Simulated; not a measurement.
# HfNi: moment against volume, part 2 of 4

Aim: scale the cell of HfNi and follow its moments, with and without spin polarisation. The runs shown use PAW.

DFT PBEsol; a Materials Project cell. Earlier steps stand in the parts before.

## Step 9: Volume scaled by 0.74, start moments a quarter as large, PAW

Contents of input.yaml:

```yaml
crystal:
  lattice:
    - [1.4480479146, -4.4473927862, 0.0]
    - [1.4480479146, 4.4473927862, 0.0]
    - [0.0, 0.0, 3.6495779406]
  atoms:
    - { symbol: Hf, position: [0.8610144, 0.1389856, 0.75], spin: 0.15 }
    - { symbol: Hf, position: [0.1389856, 0.8610144, 0.25], spin: 0.15 }
    - { symbol: Ni, position: [0.58425451, 0.41574549, 0.75], spin: 0.375 }
    - { symbol: Ni, position: [0.41574549, 0.58425451, 0.25], spin: 0.375 }
magnetization:
  spin_polarized: true
kpoints:
  mp_grid: { grid: [9, 9, 7] }
scf:
  occupations: { method: fermi_dirac, width: 0.08 }
  lower_state_search: "off"
hamiltonian:
  xc: pbesol
  pseudopotentials: { kind: paw }
output:
  forces: true
  stress: true
  eigenvalues: true
```

Run with:

```bash
$ dft run input.yaml --threads 2 --pin off --max-ram 6144MiB --backend cpu --events-out ev --progress --plain --runs-dir out
```

What it wrote (excerpt; [...] marks lines left out):

```text
[...]
Pseudopotentials: kind: paw
Pseudopotential: Hf, paw, valence charge 26, recommended cutoff 420 eV (normal)
Pseudopotential: Ni, paw, valence charge 18, recommended cutoff 420 eV (normal)
Functional definition: PBEsol
[...]
Crystal: 4 atoms, lattice volume = 47.007 Å³
Basis set: ecut = 420 eV, 915 PW (Γ), exchange–correlation on 64×64×50 points (8 copies of the dense FFT grid, shifted against one another)
Bands: 54, of which v1, the nominal top of the filled ones, is band 44 counted from 1 (43 counted from 0)
Symmetry: 8 space group operations
[...]
WARN: the starting moments were not kept: the SCF closed with an absolute magnetisation of 8.4e-6 μB, where they sum to 1.05 μB in size (4 sites). That is at most 0.1 of that sum. Measured as dr2_m measures the in/out step, that magnetisation stands 1.7e-11 eV from none, at or under the [...]
E sigma→0 (E₀):  -42804.624448 eV
Entropy (-TS):   -0.046279 eV (-11.570 meV/atom)
Fermi energy:    28.310519 eV
[...]
--- Forces (eV/Å), atoms counted from 1 ---
  atom   1  Hf     0.00000000     1.65048731     0.00000000
  atom   2  Hf     0.00000000    -1.65048731     0.00000000
  atom   3  Ni     0.00000000    -0.43603640     0.00000000
  atom   4  Ni     0.00000000     0.43603640     0.00000000
[...]
--- Stress (GPa, compression-positive) ---
       84.296437       0.000000       0.000000
        0.000000      87.183295       0.000000
        0.000000       0.000000      93.513364
  P = ⅓ Tr σ = 88.3310 GPa (883.310 kbar)
--- Band table (eV; the first three rows and the last of 200) ---
[...]
```

It took 31 s on 2 threads of Arm Neoverse V2, shared host; peak memory 0.62 GiB.

In short: total moment 0.00 μB; site moments Hf1 0.00, Hf2 0.00, Ni3 0.00, Ni4 0.00 μB; pressure 88.33 GPa; no gap.

## Step 10: Volume scaled by 0.8, PAW

Contents of input.yaml:

```yaml
crystal:
  lattice:
    - [1.486171818, -4.5644828156, 0.0]
    - [1.486171818, 4.5644828156, 0.0]
    - [0.0, 0.0, 3.7456632672]
  atoms:
    - { symbol: Hf, position: [0.8610144, 0.1389856, 0.75], spin: 0.6 }
    - { symbol: Hf, position: [0.1389856, 0.8610144, 0.25], spin: 0.6 }
    - { symbol: Ni, position: [0.58425451, 0.41574549, 0.75], spin: 1.5 }
    - { symbol: Ni, position: [0.41574549, 0.58425451, 0.25], spin: 1.5 }
magnetization:
  spin_polarized: true
kpoints:
  mp_grid: { grid: [9, 9, 7] }
scf:
  occupations: { method: fermi_dirac, width: 0.08 }
  lower_state_search: "off"
hamiltonian:
  xc: pbesol
  pseudopotentials: { kind: paw }
output:
  forces: true
  stress: true
  eigenvalues: true
  populations: true
```

Run with:

```bash
$ dft run input.yaml --threads 2 --pin off --max-ram 6144MiB --backend cpu --events-out ev --progress --plain --runs-dir out
```

What it wrote (excerpt; [...] marks lines left out):

```text
[...]
[... 4 set-up lines as earlier in the session ...]
[...]
Crystal: 4 atoms, lattice volume = 50.818 Å³
Basis set: ecut = 420 eV, 975 PW (Γ), exchange–correlation on 72×72×54 points (8 copies of the dense FFT grid, shifted against one another)
Bands: 56, of which v1, the nominal top of the filled ones, is band 44 counted from 1 (43 counted from 0)
[... 1 set-up line as earlier in the session ...]
[...]
WARN: the starting moments were not kept: the SCF closed with an absolute magnetisation of 2.0e-5 μB, where they sum to 4.2 μB in size (4 sites). That is at most 0.1 of that sum. Measured as dr2_m measures the in/out step, that magnetisation stands 6.1e-11 eV from none, at or under the [...]
  atom   3  Ni     0.00000000    -0.26940266     0.00000000
  atom   4  Ni     0.00000000     0.26940266     0.00000000
[...]
--- Stress (GPa, compression-positive) ---
       53.190263       0.000000       0.000000
        0.000000      54.319382       0.000000
        0.000000       0.000000      58.379237
  P = ⅓ Tr σ = 55.2963 GPa (552.963 kbar)
--- Band table (eV; the first three rows and the last of 200) ---
[...]
--- Löwdin populations: 4 sites ---
  site symbol       q [e]    m [muB]
     0     Hf     26.1868    -0.0000
     1     Hf     26.1868    -0.0000
     2     Ni     17.6034     0.0000
     3     Ni     17.6034     0.0000
  spilling = 0.004767 (of n_electrons = 88.000000)
```

Wall time 43 s (2 threads of Arm Neoverse V2, shared host); peak memory 0.66 GiB.

In short: total moment 0.00 μB; site moments Hf1 0.00, Hf2 0.00, Ni3 0.00, Ni4 0.00 μB; pressure 55.30 GPa; no gap.

## Step 11: Volume scaled by 0.8, no spin polarisation, PAW

Contents of input.yaml:

```yaml
crystal:
  lattice:
    - [1.486171818, -4.5644828156, 0.0]
    - [1.486171818, 4.5644828156, 0.0]
    - [0.0, 0.0, 3.7456632672]
  atoms:
    - { symbol: Hf, position: [0.8610144, 0.1389856, 0.75] }
    - { symbol: Hf, position: [0.1389856, 0.8610144, 0.25] }
    - { symbol: Ni, position: [0.58425451, 0.41574549, 0.75] }
    - { symbol: Ni, position: [0.41574549, 0.58425451, 0.25] }
kpoints:
  mp_grid: { grid: [9, 9, 7] }
scf:
  occupations: { method: fermi_dirac, width: 0.08 }
  lower_state_search: "off"
hamiltonian:
  xc: pbesol
  pseudopotentials: { kind: paw }
output:
  forces: true
  stress: true
  eigenvalues: true
```

Run with:

```bash
$ dft run input.yaml --threads 2 --pin off --max-ram 6144MiB --backend cpu --events-out ev --progress --plain --runs-dir out
```

What it wrote (excerpt; [...] marks lines left out):

```text
[...]
[... 4 set-up lines as earlier in the session ...]
[...]
Crystal: 4 atoms, lattice volume = 50.818 Å³
Basis set: ecut = 420 eV, 975 PW (Γ), exchange–correlation on 72×72×54 points (8 copies of the dense FFT grid, shifted against one another)
[...]
  atom   1  Hf     0.00000000     1.07246160     0.00000000
  atom   2  Hf     0.00000000    -1.07246160     0.00000000
  atom   3  Ni     0.00000000    -0.26928389     0.00000000
  atom   4  Ni     0.00000000     0.26928389     0.00000000
[...]
--- Stress (GPa, compression-positive) ---
       53.190373       0.000000       0.000000
        0.000000      54.319206       0.000000
        0.000000       0.000000      58.379607
  P = ⅓ Tr σ = 55.2964 GPa (552.964 kbar)
--- Band table (eV; the first three rows and the last of 100) ---
[...]
```

Wall time 10 s (2 threads of Arm Neoverse V2, shared host); peak memory 0.5 GiB.

Read from it: pressure 55.30 GPa; no gap.

## Step 12: Volume scaled by 0.86, PAW

Contents of input.yaml:

```yaml
crystal:
  lattice:
    - [1.5224341239, -4.6758553166, 0.0]
    - [1.5224341239, 4.6758553166, 0.0]
    - [0.0, 0.0, 3.837056729]
  atoms:
    - { symbol: Hf, position: [0.8610144, 0.1389856, 0.75], spin: 0.6 }
    - { symbol: Hf, position: [0.1389856, 0.8610144, 0.25], spin: 0.6 }
    - { symbol: Ni, position: [0.58425451, 0.41574549, 0.75], spin: 1.5 }
    - { symbol: Ni, position: [0.41574549, 0.58425451, 0.25], spin: 1.5 }
magnetization:
  spin_polarized: true
kpoints:
  mp_grid: { grid: [9, 9, 7] }
scf:
  occupations: { method: fermi_dirac, width: 0.08 }
  lower_state_search: "off"
hamiltonian:
  xc: pbesol
  pseudopotentials: { kind: paw }
output:
  forces: true
  stress: true
  eigenvalues: true
  populations: true
```

Run with:

```bash
$ dft run input.yaml --threads 2 --pin off --max-ram 6144MiB --backend cpu --events-out ev --progress --plain --runs-dir out
```

What it wrote (excerpt; [...] marks lines left out):

```text
[...]
[... 4 set-up lines as earlier in the session ...]
[...]
Crystal: 4 atoms, lattice volume = 54.630 Å³
Basis set: ecut = 420 eV, 1071 PW (Γ), exchange–correlation on 72×72×54 points (8 copies of the dense FFT grid, shifted against one another)
Bands: 56, of which v1, the nominal top of the filled ones, is band 44 counted from 1 (43 counted from 0)
[... 1 set-up line as earlier in the session ...]
[...]
WARN: the starting moments were not kept: the SCF closed with an absolute magnetisation of 4.9e-6 μB, where they sum to 4.2 μB in size (4 sites). That is at most 0.1 of that sum. Measured as dr2_m measures the in/out step, that magnetisation stands 3.6e-12 eV from none, at or under the [...]
  atom   3  Ni     0.00000000    -0.13219734     0.00000000
  atom   4  Ni     0.00000000     0.13219734     0.00000000
[...]
--- Stress (GPa, compression-positive) ---
       30.769595       0.000000       0.000000
        0.000000      30.562731       0.000000
        0.000000       0.000000      33.263112
  P = ⅓ Tr σ = 31.5318 GPa (315.318 kbar)
--- Band table (eV; the first three rows and the last of 200) ---
[...]
--- Löwdin populations: 4 sites ---
  site symbol       q [e]    m [muB]
     0     Hf     26.1346    -0.0000
     1     Hf     26.1346    -0.0000
     2     Ni     17.6350     0.0000
     3     Ni     17.6350     0.0000
  spilling = 0.005236 (of n_electrons = 88.000000)
```

Run time: 46 s. Hardware: 2 threads of Arm Neoverse V2, shared host; peak memory 0.67 GiB.

Result: total moment 0.00 μB; site moments Hf1 0.00, Hf2 0.00, Ni3 0.00, Ni4 0.00 μB; pressure 31.53 GPa; no gap.

## Step 13: Volume scaled by 0.86, no spin polarisation, PAW

Contents of input.yaml:

```yaml
crystal:
  lattice:
    - [1.5224341239, -4.6758553166, 0.0]
    - [1.5224341239, 4.6758553166, 0.0]
    - [0.0, 0.0, 3.837056729]
  atoms:
    - { symbol: Hf, position: [0.8610144, 0.1389856, 0.75] }
    - { symbol: Hf, position: [0.1389856, 0.8610144, 0.25] }
    - { symbol: Ni, position: [0.58425451, 0.41574549, 0.75] }
    - { symbol: Ni, position: [0.41574549, 0.58425451, 0.25] }
kpoints:
  mp_grid: { grid: [9, 9, 7] }
scf:
  occupations: { method: fermi_dirac, width: 0.08 }
  lower_state_search: "off"
hamiltonian:
  xc: pbesol
  pseudopotentials: { kind: paw }
output:
  forces: true
  stress: true
  eigenvalues: true
```

Run with:

```bash
$ dft run input.yaml --threads 2 --pin off --max-ram 6144MiB --backend cpu --events-out ev --progress --plain --runs-dir out
```

What it wrote (excerpt; [...] marks lines left out):

```text
[...]
[... 4 set-up lines as earlier in the session ...]
[...]
Crystal: 4 atoms, lattice volume = 54.630 Å³
Basis set: ecut = 420 eV, 1071 PW (Γ), exchange–correlation on 72×72×54 points (8 copies of the dense FFT grid, shifted against one another)
[...]
  atom   1  Hf     0.00000000     0.66429339     0.00000000
  atom   2  Hf     0.00000000    -0.66429339     0.00000000
  atom   3  Ni     0.00000000    -0.13207012     0.00000000
  atom   4  Ni     0.00000000     0.13207012     0.00000000
[...]
--- Stress (GPa, compression-positive) ---
       30.769777       0.000000       0.000000
        0.000000      30.562668       0.000000
        0.000000       0.000000      33.263614
  P = ⅓ Tr σ = 31.5320 GPa (315.320 kbar)
--- Band table (eV; the first three rows and the last of 100) ---
[...]
```

Wall time 10 s (2 threads of Arm Neoverse V2, shared host); peak memory 0.51 GiB.

Result: pressure 31.53 GPa; no gap.

## Step 14: Volume scaled by 0.92, PAW

Contents of input.yaml:

```yaml
crystal:
  lattice:
    - [1.5570466879, -4.7821609615, 0.0]
    - [1.5570466879, 4.7821609615, 0.0]
    - [0.0, 0.0, 3.9242922747]
  atoms:
    - { symbol: Hf, position: [0.8610144, 0.1389856, 0.75], spin: 0.6 }
    - { symbol: Hf, position: [0.1389856, 0.8610144, 0.25], spin: 0.6 }
    - { symbol: Ni, position: [0.58425451, 0.41574549, 0.75], spin: 1.5 }
    - { symbol: Ni, position: [0.41574549, 0.58425451, 0.25], spin: 1.5 }
magnetization:
  spin_polarized: true
kpoints:
  mp_grid: { grid: [9, 9, 7] }
scf:
  occupations: { method: fermi_dirac, width: 0.08 }
  lower_state_search: "off"
hamiltonian:
  xc: pbesol
  pseudopotentials: { kind: paw }
output:
  forces: true
  stress: true
  eigenvalues: true
  populations: true
```

Run with:

```bash
$ dft run input.yaml --threads 2 --pin off --max-ram 6144MiB --backend cpu --events-out ev --progress --plain --runs-dir out
```

What it wrote (excerpt; [...] marks lines left out):

```text
[...]
[... 4 set-up lines as earlier in the session ...]
[...]
Crystal: 4 atoms, lattice volume = 58.441 Å³
Basis set: ecut = 420 eV, 1135 PW (Γ), exchange–correlation on 72×72×54 points (8 copies of the dense FFT grid, shifted against one another)
Bands: 56, of which v1, the nominal top of the filled ones, is band 44 counted from 1 (43 counted from 0)
[... 1 set-up line as earlier in the session ...]
[...]
WARN: the starting moments were not kept: the SCF closed with an absolute magnetisation of 3.2e-6 μB, where they sum to 4.2 μB in size (4 sites). That is at most 0.1 of that sum. Measured as dr2_m measures the in/out step, that magnetisation stands 1.1e-12 eV from none, at or under the [...]
  atom   3  Ni     0.00000000    -0.02454576    -0.00000000
  atom   4  Ni     0.00000000     0.02454576     0.00000000
[...]
--- Stress (GPa, compression-positive) ---
       14.461005      -0.000000       0.000000
       -0.000000      13.298235       0.000000
        0.000000       0.000000      15.170135
  P = ⅓ Tr σ = 14.3098 GPa (143.098 kbar)
--- Band table (eV; the first three rows and the last of 200) ---
[...]
--- Löwdin populations: 4 sites ---
  site symbol       q [e]    m [muB]
     0     Hf     26.0878    -0.0000
     1     Hf     26.0878    -0.0000
     2     Ni     17.6620     0.0000
     3     Ni     17.6620     0.0000
  spilling = 0.005686 (of n_electrons = 88.000000)
```

Wall time 44 s (2 threads of Arm Neoverse V2, shared host); peak memory 0.7 GiB.

Result: total moment 0.00 μB; site moments Hf1 0.00, Hf2 0.00, Ni3 0.00, Ni4 0.00 μB; pressure 14.31 GPa; no gap.

## Step 15: Volume scaled by 0.92, no spin polarisation, PAW

Contents of input.yaml:

```yaml
crystal:
  lattice:
    - [1.5570466879, -4.7821609615, 0.0]
    - [1.5570466879, 4.7821609615, 0.0]
    - [0.0, 0.0, 3.9242922747]
  atoms:
    - { symbol: Hf, position: [0.8610144, 0.1389856, 0.75] }
    - { symbol: Hf, position: [0.1389856, 0.8610144, 0.25] }
    - { symbol: Ni, position: [0.58425451, 0.41574549, 0.75] }
    - { symbol: Ni, position: [0.41574549, 0.58425451, 0.25] }
kpoints:
  mp_grid: { grid: [9, 9, 7] }
scf:
  occupations: { method: fermi_dirac, width: 0.08 }
  lower_state_search: "off"
hamiltonian:
  xc: pbesol
  pseudopotentials: { kind: paw }
output:
  forces: true
  stress: true
  eigenvalues: true
```

Run with:

```bash
$ dft run input.yaml --threads 2 --pin off --max-ram 6144MiB --backend cpu --events-out ev --progress --plain --runs-dir out
```

What it wrote (excerpt; [...] marks lines left out):

```text
[...]
[... 4 set-up lines as earlier in the session ...]
[...]
Crystal: 4 atoms, lattice volume = 58.441 Å³
Basis set: ecut = 420 eV, 1135 PW (Γ), exchange–correlation on 72×72×54 points (8 copies of the dense FFT grid, shifted against one another)
[...]
  atom   1  Hf     0.00000000     0.36923782     0.00000000
  atom   2  Hf     0.00000000    -0.36923782    -0.00000000
  atom   3  Ni     0.00000000    -0.02444127    -0.00000000
  atom   4  Ni     0.00000000     0.02444127     0.00000000
[...]
--- Stress (GPa, compression-positive) ---
       14.461432      -0.000000       0.000000
       -0.000000      13.298581       0.000000
        0.000000       0.000000      15.170822
  P = ⅓ Tr σ = 14.3103 GPa (143.103 kbar)
--- Band table (eV; the first three rows and the last of 100) ---
[...]
```

Wall time 9.2 s (2 threads of Arm Neoverse V2, shared host); peak memory 0.52 GiB.

Result: pressure 14.31 GPa; no gap.

## Step 16: Volume scaled by 0.96, PAW

Contents of input.yaml:

```yaml
crystal:
  lattice:
    - [1.5792932176, -4.8504867779, 0.0]
    - [1.5792932176, 4.8504867779, 0.0]
    - [0.0, 0.0, 3.9803611682]
  atoms:
    - { symbol: Hf, position: [0.8610144, 0.1389856, 0.75], spin: 0.6 }
    - { symbol: Hf, position: [0.1389856, 0.8610144, 0.25], spin: 0.6 }
    - { symbol: Ni, position: [0.58425451, 0.41574549, 0.75], spin: 1.5 }
    - { symbol: Ni, position: [0.41574549, 0.58425451, 0.25], spin: 1.5 }
magnetization:
  spin_polarized: true
kpoints:
  mp_grid: { grid: [9, 9, 7] }
scf:
  occupations: { method: fermi_dirac, width: 0.08 }
  lower_state_search: "off"
hamiltonian:
  xc: pbesol
  pseudopotentials: { kind: paw }
output:
  forces: true
  stress: true
  eigenvalues: true
  populations: true
  write_density: true
  write_potential: true
  elf: true
  volumetric_format: npy
```

Run with:

```bash
$ dft run input.yaml --threads 2 --pin off --max-ram 6144MiB --backend cpu --events-out ev --progress --plain --runs-dir out
```

What it wrote (excerpt; [...] marks lines left out):

```text
[...]
[... 4 set-up lines as earlier in the session ...]
[...]
Crystal: 4 atoms, lattice volume = 60.982 Å³
Basis set: ecut = 420 eV, 1225 PW (Γ), exchange–correlation on 72×72×54 points (8 copies of the dense FFT grid, shifted against one another)
Bands: 56, of which v1, the nominal top of the filled ones, is band 44 counted from 1 (43 counted from 0)
[... 1 set-up line as earlier in the session ...]
[...]
WARN: the starting moments were not kept: the SCF closed with an absolute magnetisation of 1.2e-5 μB, where they sum to 4.2 μB in size (4 sites). That is at most 0.1 of that sum. Measured as dr2_m measures the in/out step, that magnetisation stands 1.8e-11 eV from none, at or under the [...]
  atom   3  Ni     0.00000000     0.03177936     0.00000000
  atom   4  Ni     0.00000000    -0.03177936     0.00000000
[...]
--- Stress (GPa, compression-positive) ---
        6.095579       0.000000       0.000000
        0.000000       4.474263       0.000000
        0.000000       0.000000       5.975006
  P = ⅓ Tr σ = 5.5149 GPa (55.149 kbar)
--- Band table (eV; the first three rows and the last of 200) ---
[...]
--- Löwdin populations: 4 sites ---
  site symbol       q [e]    m [muB]
     0     Hf     26.0591    -0.0000
     1     Hf     26.0591    -0.0000
     2     Ni     17.6781     0.0000
     3     Ni     17.6781     0.0000
  spilling = 0.005973 (of n_electrons = 88.000000)
```

Wall time 52 s (2 threads of Arm Neoverse V2, shared host); peak memory 0.72 GiB.

Read from it: total moment 0.00 μB; site moments Hf1 0.00, Hf2 0.00, Ni3 0.00, Ni4 0.00 μB; pressure 5.51 GPa; no gap.

The fields are shown in the conventional cell of this run's space group, carried over from its grid by interpolation.

Density in a lattice plane of the grid's cell (edges 9.70 and 3.98 Å, at 0.000 of the third edge), which holds Hf and Ni.

Ten even steps from ' ' (0.13 e/Å³) to '@' (56.11 e/Å³):
```
      ::..          ..                          
    ..++==        --@@::                        
      ::..          ..                          
                                                
                            ..          ..::    
                          ::@@--        ==++..  
                            ..          ..::    
                                                
```
Columns run along the first of these edges and rows up along the second, over one cell in 24 and 8 even steps from the bottom left corner. Atoms in the plane (fractional): Hf at (0.14, 0.75), Hf at (0.86, 0.25), Ni at (0.42, 0.75), Ni at (0.58, 0.25).

ELF in the same plane.

Values, 6 rows by 12 columns:
```
0.19 0.76 0.83 0.22 0.23 0.50 0.19 0.42 0.27 0.32 0.34 0.36
0.19 0.76 0.83 0.22 0.23 0.50 0.19 0.42 0.27 0.32 0.34 0.36
0.23 0.11 0.19 0.23 0.50 0.23 0.33 0.23 0.50 0.23 0.19 0.11
0.19 0.36 0.34 0.32 0.27 0.42 0.19 0.50 0.23 0.22 0.83 0.76
0.19 0.36 0.34 0.32 0.27 0.42 0.19 0.50 0.23 0.22 0.83 0.76
0.23 0.11 0.19 0.23 0.50 0.23 0.33 0.23 0.50 0.23 0.19 0.11
```
Columns run along the first of these edges and rows up along the second, over one cell in 12 and 6 even steps from the bottom left corner. Atoms in the plane (fractional): Hf at (0.14, 0.75), Hf at (0.86, 0.25), Ni at (0.42, 0.75), Ni at (0.58, 0.25).

Both are smooth fields of the valence electrons: close to the nuclei they are not physical.

The highest ELF values outside the cores: 0.56 beside Ni, off the lines to its neighbours, 1.5 Å from Ni.

## Step 17: Volume scaled by 0.96, no spin polarisation, PAW

Contents of input.yaml:

```yaml
crystal:
  lattice:
    - [1.5792932176, -4.8504867779, 0.0]
    - [1.5792932176, 4.8504867779, 0.0]
    - [0.0, 0.0, 3.9803611682]
  atoms:
    - { symbol: Hf, position: [0.8610144, 0.1389856, 0.75] }
    - { symbol: Hf, position: [0.1389856, 0.8610144, 0.25] }
    - { symbol: Ni, position: [0.58425451, 0.41574549, 0.75] }
    - { symbol: Ni, position: [0.41574549, 0.58425451, 0.25] }
kpoints:
  mp_grid: { grid: [9, 9, 7] }
scf:
  occupations: { method: fermi_dirac, width: 0.08 }
  lower_state_search: "off"
hamiltonian:
  xc: pbesol
  pseudopotentials: { kind: paw }
output:
  forces: true
  stress: true
  eigenvalues: true
```

Run with:

```bash
$ dft run input.yaml --threads 2 --pin off --max-ram 6144MiB --backend cpu --events-out ev --progress --plain --runs-dir out
```

What it wrote (excerpt; [...] marks lines left out):

```text
[...]
[... 4 set-up lines as earlier in the session ...]
[...]
Crystal: 4 atoms, lattice volume = 60.982 Å³
Basis set: ecut = 420 eV, 1225 PW (Γ), exchange–correlation on 72×72×54 points (8 copies of the dense FFT grid, shifted against one another)
[...]
  atom   1  Hf     0.00000000     0.21624605     0.00000000
  atom   2  Hf     0.00000000    -0.21624605     0.00000000
  atom   3  Ni     0.00000000     0.03179371     0.00000000
  atom   4  Ni     0.00000000    -0.03179371     0.00000000
[...]
--- Stress (GPa, compression-positive) ---
        6.095495       0.000000       0.000000
        0.000000       4.474233       0.000000
        0.000000       0.000000       5.974997
  P = ⅓ Tr σ = 5.5149 GPa (55.149 kbar)
--- Band table (eV; the first three rows and the last of 100) ---
[...]
```

Run time: 10 s. Hardware: 2 threads of Arm Neoverse V2, shared host; peak memory 0.53 GiB.

Result: pressure 5.51 GPa; no gap.

(Part 2 of 4 ends here.)
